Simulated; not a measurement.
# WCH₂ (singlet): density functionals in def2-TZVPP, part 2 of 2


## (7) wB97M-V (unrestricted)

Contents of in.yaml:

```yaml
crystal:
  periodic: [false, false, false]
  atoms:
    - {symbol: W, position_ang: [0.000000, 0.000000, 0.135754]}
    - {symbol: C, position_ang: [0.000000, 0.000000, -1.699551]}
    - {symbol: H, position_ang: [0.000000, -0.938755, -2.254253]}
    - {symbol: H, position_ang: [0.000000, 0.938755, -2.254253]}
basis:
  gaussian: {orbitals: def2-TZVPP}
magnetization: {spin_polarized: true, initial_magnetization: 0}
hamiltonian: {xc: {name: wB97M-V}}
output: {forces: true, orbitals: {seedname: orbitals}}
```

The run is started by

```bash
$ dft run in.yaml --threads 2 --pin off --events-out ev --progress --plain --max-ram 24576MiB --backend cuda --devices 0, --max-vram 18GiB
```

Standard output:

```text
Functional definition: wB97M-V
  name "wB97M-V"
  cite "Mardirossian & Head-Gordon, J. Chem. Phys. 144, 214110 (2016) doi:10.1063/1.4952647"
  cite "Becke, J. Chem. Phys. 107, 8554 (1997) doi:10.1063/1.475007"
  cite "Vydrov & Van Voorhis, J. Chem. Phys. 133, 244103 (2010) doi:10.1063/1.3521275"
  # Of w^i u^j: cxij and so on, Table III.
  parameter omega = 0.3/bohr
  parameter cx = 0.15
  parameter cx01 = 1.007
  parameter cx10 = 0.259
  parameter css00 = 0.443
  parameter css04 = -1.437
  parameter css10 = -4.535
  parameter css20 = -3.390
  parameter css43 = 4.278
  parameter cos00 = 1.000
  parameter cos10 = 1.358
  parameter cos20 = 2.924
  parameter cos21 = -8.812
  parameter cos60 = -1.390
  parameter cos61 = 9.142
  parameter b = 6.0
  parameter c = 0.01
  gx(w, u) = 1 - cx + cx01*u + cx10*w
  gss(w, u) = css00 + css04*u^4 + css10*w + css20*w^2 + css43*w^4*u^3
  gos(w, u) = cos00 + cos10*w + (cos20 + cos21*u)*w^2 + (cos60 + cos61*u)*w^6
  exchange = spin_sum(e_x_unif_sr(omega)*gx(b97_w, b97_u_x)) + cx*exact_x_sr(omega) + exact_x_lr(omega)
  correlation = spin_sum(e_c_pw_mod_same_spin*gss(b97_w, b97_u_same))
      + integral(e_c_pw_mod_opposite_spin*gos(b97_w_opposite, b97_u_opposite)) + vv10(b, c)
638 factors; their error is unknown
157 factors; integrals over basis functions are off by at most 2.7e-5 eV
mean field evaluation 1: about -2877.3287 eV, gradient 4.3e1 eV
mean field evaluation 2: about -2863.6141 eV, gradient 6.7e1 eV
mean field evaluation 4: about -2885.8012 eV, gradient 1.9e0 eV
mean field evaluation 8: about -2885.8617 eV, gradient 1.9e-1 eV
mean field evaluation 16: about -2885.8632 eV, gradient 9.2e-4 eV
mean field evaluation 32: about -2886.7457 eV, gradient 2.0e0 eV
mean field evaluation 64: about -2887.2280 eV, gradient 1.1e-1 eV
mean field evaluation 96: about -2887.2421 eV, gradient 1.2e-2 eV
mean field evaluation 128: about -2887.2232 eV, gradient 1.1e0 eV
mean field -2887.24213605 eV, -106.1041914568 hartree, gradient 2.0e-8 eV, S^2 1.409607; 12 other end points of the search recorded, 0 dependent functions left out
the calculation of the forces begins
reference -2887.24217735 eV, -106.1041929747 hartree; 11, 11 occupied and 104, 104 virtual orbitals, 638 factors
WARN: the results are in doubt because the forces break the atoms' symmetry
Total energy: -2887.24217735 eV, -106.1041929747 hartree
Atom 0 at     0.000000     0.000000     0.135754 Å, force    -0.040481    -0.000000     0.420860 eV/Å
Atom 1 at     0.000000     0.000000    -1.699551 Å, force     0.174418     0.000000    -0.167652 eV/Å
Atom 2 at     0.000000    -0.938755    -2.254253 Å, force    -0.066968     0.071283    -0.126604 eV/Å
Atom 3 at     0.000000     0.938755    -2.254253 Å, force    -0.066968    -0.071284    -0.126604 eV/Å
Dipole moment:    -0.025945    -0.000000     0.244254 e Å
In doubt: the forces break the atoms' symmetry
```

It took 28 s on 1 × H100 (card shared with other runs) with 2 threads of AMD EPYC 7R13, shared host; peak host memory 0.93 GiB.

From the report: ⟨S²⟩ of the determinant 1.410 (pure singlet: 0.00). The determinant is far from a pure spin state, so its energy mixes those of several spin states (harmless only where they are near-degenerate, as at dissociation). Mind the lines of doubt at the end of the log.

## (8) B2PLYP (unrestricted)

in.yaml: that of step 7 with these lines changed.

```diff
@@ -10,3 +10,3 @@
 magnetization: {spin_polarized: true, initial_magnetization: 0}
-hamiltonian: {xc: {name: wB97M-V}}
-output: {forces: true, orbitals: {seedname: orbitals}}
+hamiltonian: {xc: {name: B2PLYP}}
+correlation: {electrons: outside_noble_gas}
```

Launched as before.

Standard output:

```text
Functional definition: B2PLYP
  name "B2PLYP"
  cite "Grimme, J. Chem. Phys. 124, 034108 (2006) doi:10.1063/1.2148954"
  cite "Becke, Phys. Rev. A 38, 3098 (1988) doi:10.1103/PhysRevA.38.3098"
  cite "Lee, Yang & Parr, Phys. Rev. B 37, 785 (1988) doi:10.1103/PhysRevB.37.785"
  parameter a = 0.53
  parameter c = 0.27
  exchange = (1 - a)*b88_x + a*exact_x
  correlation = (1 - c)*lyp_c + c*(mp2_os + mp2_ss)
714 factors; integrals over basis functions are off by at most 1.1e-3 eV
mean field evaluation 1: about -2869.4038 eV, gradient 4.6e1 eV
mean field evaluation 2: about -2869.4952 eV, gradient 4.6e1 eV
mean field evaluation 4: about -2878.9712 eV, gradient 7.5e0 eV
mean field evaluation 8: about -2879.3376 eV, gradient 1.0e0 eV
mean field evaluation 16: about -2879.3501 eV, gradient 7.1e-3 eV
mean field evaluation 32: about -2879.5642 eV, gradient 1.5e0 eV
mean field evaluation 64: about -2880.4191 eV, gradient 2.2e0 eV
mean field evaluation 96: about -2881.1123 eV, gradient 6.2e-2 eV
mean field evaluation 128: about -2881.1159 eV, gradient 3.3e0 eV
mean field evaluation 160: about -2881.1837 eV, gradient 1.1e-1 eV
mean field evaluation 192: about -2871.9638 eV, gradient 1.7e1 eV
mean field -2881.18526574 eV, -105.8816055783 hartree, gradient 6.2e-8 eV, S^2 1.588957; 14 other end points of the search recorded, 0 dependent functions left out
5 core orbitals not correlated: weight in the atoms' cores, before any rotation towards them, 0.998 or more for the frozen orbitals, at most 0.001 for the correlated occupied ones
reference -2881.18538878 eV, -105.8816101001 hartree; 6, 6 occupied and 104, 104 virtual orbitals, 714 factors
second order -11.66914237 eV of doubles, -0.00000000 eV of singles
Total energy: -2884.33605722 eV, -105.9973950297 hartree
```

Run time: 18 s. Hardware: 1 × H100 (card shared with other runs) with 2 threads of AMD EPYC 7R13, shared host; peak host memory 0.8 GiB.

From the report: ⟨S²⟩ of the determinant 1.589 (pure singlet: 0.00). The determinant is far from a pure spin state, so its energy mixes those of several spin states (harmless only where they are near-degenerate, as at dissociation).

## (9) PBE0 (restricted)

in.yaml: that of step 8 with these lines changed.

```diff
@@ -9,4 +9,2 @@
   gaussian: {orbitals: def2-TZVPP}
-magnetization: {spin_polarized: true, initial_magnetization: 0}
-hamiltonian: {xc: {name: B2PLYP}}
-correlation: {electrons: outside_noble_gas}
+hamiltonian: {xc: {name: PBE0}}
```

Same command.

Standard output:

```text
Functional definition: PBE0
  name "PBE0"
  cite "Adamo & Barone, J. Chem. Phys. 110, 6158 (1999) doi:10.1063/1.478522"
  cite "Perdew, Burke & Ernzerhof, Phys. Rev. Lett. 77, 3865 (1996) doi:10.1103/PhysRevLett.77.3865"
  parent pbe
  parameter a = 0.25
  parameter kappa = 0.804
  parameter beta = 0.06672455060314922
  exchange = (1 - a)*pbe_x(kappa = kappa, mu = beta*pi^2/3) + a*exact_x
  correlation = pbe_c(beta = beta)
698 factors; their error is unknown
mean field evaluation 1: about -2873.7630 eV, gradient 7.6e1 eV
mean field evaluation 2: about -2706.3512 eV, gradient 2.2e2 eV
mean field evaluation 4: about -2885.5319 eV, gradient 2.5e1 eV
mean field evaluation 8: about -2887.1343 eV, gradient 8.7e-2 eV
mean field evaluation 16: about -2887.1401 eV, gradient 1.3e-4 eV
mean field evaluation 32: about -2888.1052 eV, gradient 5.2e-5 eV
mean field evaluation 64: about -2887.5978 eV, gradient 4.4e0 eV
mean field -2888.10524241 eV, -106.1359100305 hartree, gradient 1.0e-6 eV, S^2 0.000000; 5 other end points of the search recorded, 0 dependent functions left out
reference -2888.10526779 eV, -106.1359109631 hartree; 11, 11 occupied and 104, 104 virtual orbitals, 698 factors
Total energy: -2888.10526779 eV, -106.1359109631 hartree
```

It took 3.7 s on 1 × H100 (card shared with other runs) with 2 threads of AMD EPYC 7R13, shared host; peak host memory 0.78 GiB.

## (10) RPA-PBE

in.yaml: that of step 9 with these lines changed.

```diff
@@ -9,2 +9,4 @@
   gaussian: {orbitals: def2-TZVPP}
-hamiltonian: {xc: {name: PBE0}}
+magnetization: {spin_polarized: true, initial_magnetization: 0}
+hamiltonian: {xc: {name: PBE}}
+correlation: {method: rpa, electrons: outside_noble_gas}
```

Same command.

Standard output:

```text
Functional definition: PBE
  name "PBE"
  cite "Perdew, Burke & Ernzerhof, Phys. Rev. Lett. 77, 3865 (1996) doi:10.1103/PhysRevLett.77.3865"
  parent pbe
  parameter kappa = 0.804
  parameter beta = 0.06672455060314922
  exchange = pbe_x(kappa = kappa, mu = beta*pi^2/3)
  correlation = pbe_c(beta = beta)
714 factors; integrals over basis functions are off by at most 1.1e-3 eV
mean field evaluation 1: about -2869.2685 eV, gradient 6.4e1 eV
mean field evaluation 2: about -2869.2666 eV, gradient 6.4e1 eV
mean field evaluation 4: about -2878.9162 eV, gradient 4.2e1 eV
mean field evaluation 8: about -2889.2844 eV, gradient 6.2e0 eV
mean field evaluation 16: about -2889.4830 eV, gradient 2.1e0 eV
mean field evaluation 32: about -2890.0276 eV, gradient 2.1e-1 eV
mean field evaluation 64: about -2890.3024 eV, gradient 1.4e-5 eV
mean field evaluation 96: about -2889.4585 eV, gradient 1.2e1 eV
mean field evaluation 128: about -2890.1532 eV, gradient 1.8e-6 eV
mean field evaluation 160: about -2889.5524 eV, gradient 2.3e-1 eV
mean field evaluation 192: about -2890.1516 eV, gradient 3.3e-1 eV
mean field evaluation 224: about -2890.1849 eV, gradient 4.6e-1 eV
mean field evaluation 256: about -2890.2722 eV, gradient 1.9e-1 eV
mean field evaluation 288: about -2889.9547 eV, gradient 5.6e0 eV
mean field evaluation 320: about -2890.3011 eV, gradient 2.5e-1 eV
mean field evaluation 352: about -2890.2957 eV, gradient 1.3e-1 eV
mean field evaluation 384: about -2890.2971 eV, gradient 3.2e-1 eV
mean field evaluation 416: about -2889.3832 eV, gradient 7.9e0 eV
mean field evaluation 448: about -2890.2192 eV, gradient 7.0e-1 eV
mean field evaluation 480: about -2889.9056 eV, gradient 2.2e0 eV
mean field evaluation 512: about -2890.2988 eV, gradient 4.9e-1 eV
mean field evaluation 544: about -2843.4499 eV, gradient 4.8e1 eV
mean field -2890.30239540 eV, -106.2166539136 hartree, gradient 1.6e-7 eV, S^2 1.605598; 33 other end points of the search recorded, 0 dependent functions left out
5 core orbitals not correlated: weight in the atoms' cores, before any rotation towards them, 0.999 or more for the frozen orbitals, at most 0.001 for the correlated occupied ones
reference -2863.90144399 eV, -105.2464368444 hartree; 6, 6 occupied and 104, 104 virtual orbitals, 714 factors
Total energy: -2879.30244194 eV, -105.8124130799 hartree
```

It took 26 s on 1 × H100 (card shared with other runs) with 2 threads of AMD EPYC 7R13, shared host; peak host memory 0.86 GiB.

From the report: ⟨S²⟩ of the determinant 1.606 (pure singlet: 0.00). The determinant is far from a pure spin state, so its energy mixes those of several spin states (harmless only where they are near-degenerate, as at dissociation).

## (11) Side by side

```csv
functional,energy (eV),⟨S²⟩,time
SPW92,-2876.9004,1.346,22 s
PBE,-2890.3025,1.606,19 s
r2SCAN,-2891.1166,1.730,25 s
PBE0,-2888.9641,1.651,12 s
B3LYP,-2891.4935,1.459,31 s
wB97M-V,-2887.2422,1.410,28 s
B2PLYP,-2884.3361,1.589,18 s
RKS PBE0,-2888.1053,0.000,3.7 s
RPA-PBE,-2879.3024,1.606,26 s
```

Orbital levels of the runs that wrote orbitals: PBE HOMO -4.31, LUMO -3.41 eV; PBE0 HOMO -5.61, LUMO -2.17 eV; wB97M-V HOMO -7.82, LUMO -0.24 eV.

## (12) Results

What follows sums up all 2 parts.

```
                quantity                       value
spread of total energies                     14.6 eV
       quickest, slowest  RKS PBE0 3.7 s, B3LYP 31 s
```

In words: Total energies of different functionals can't be ranked; only differences within one functional count.
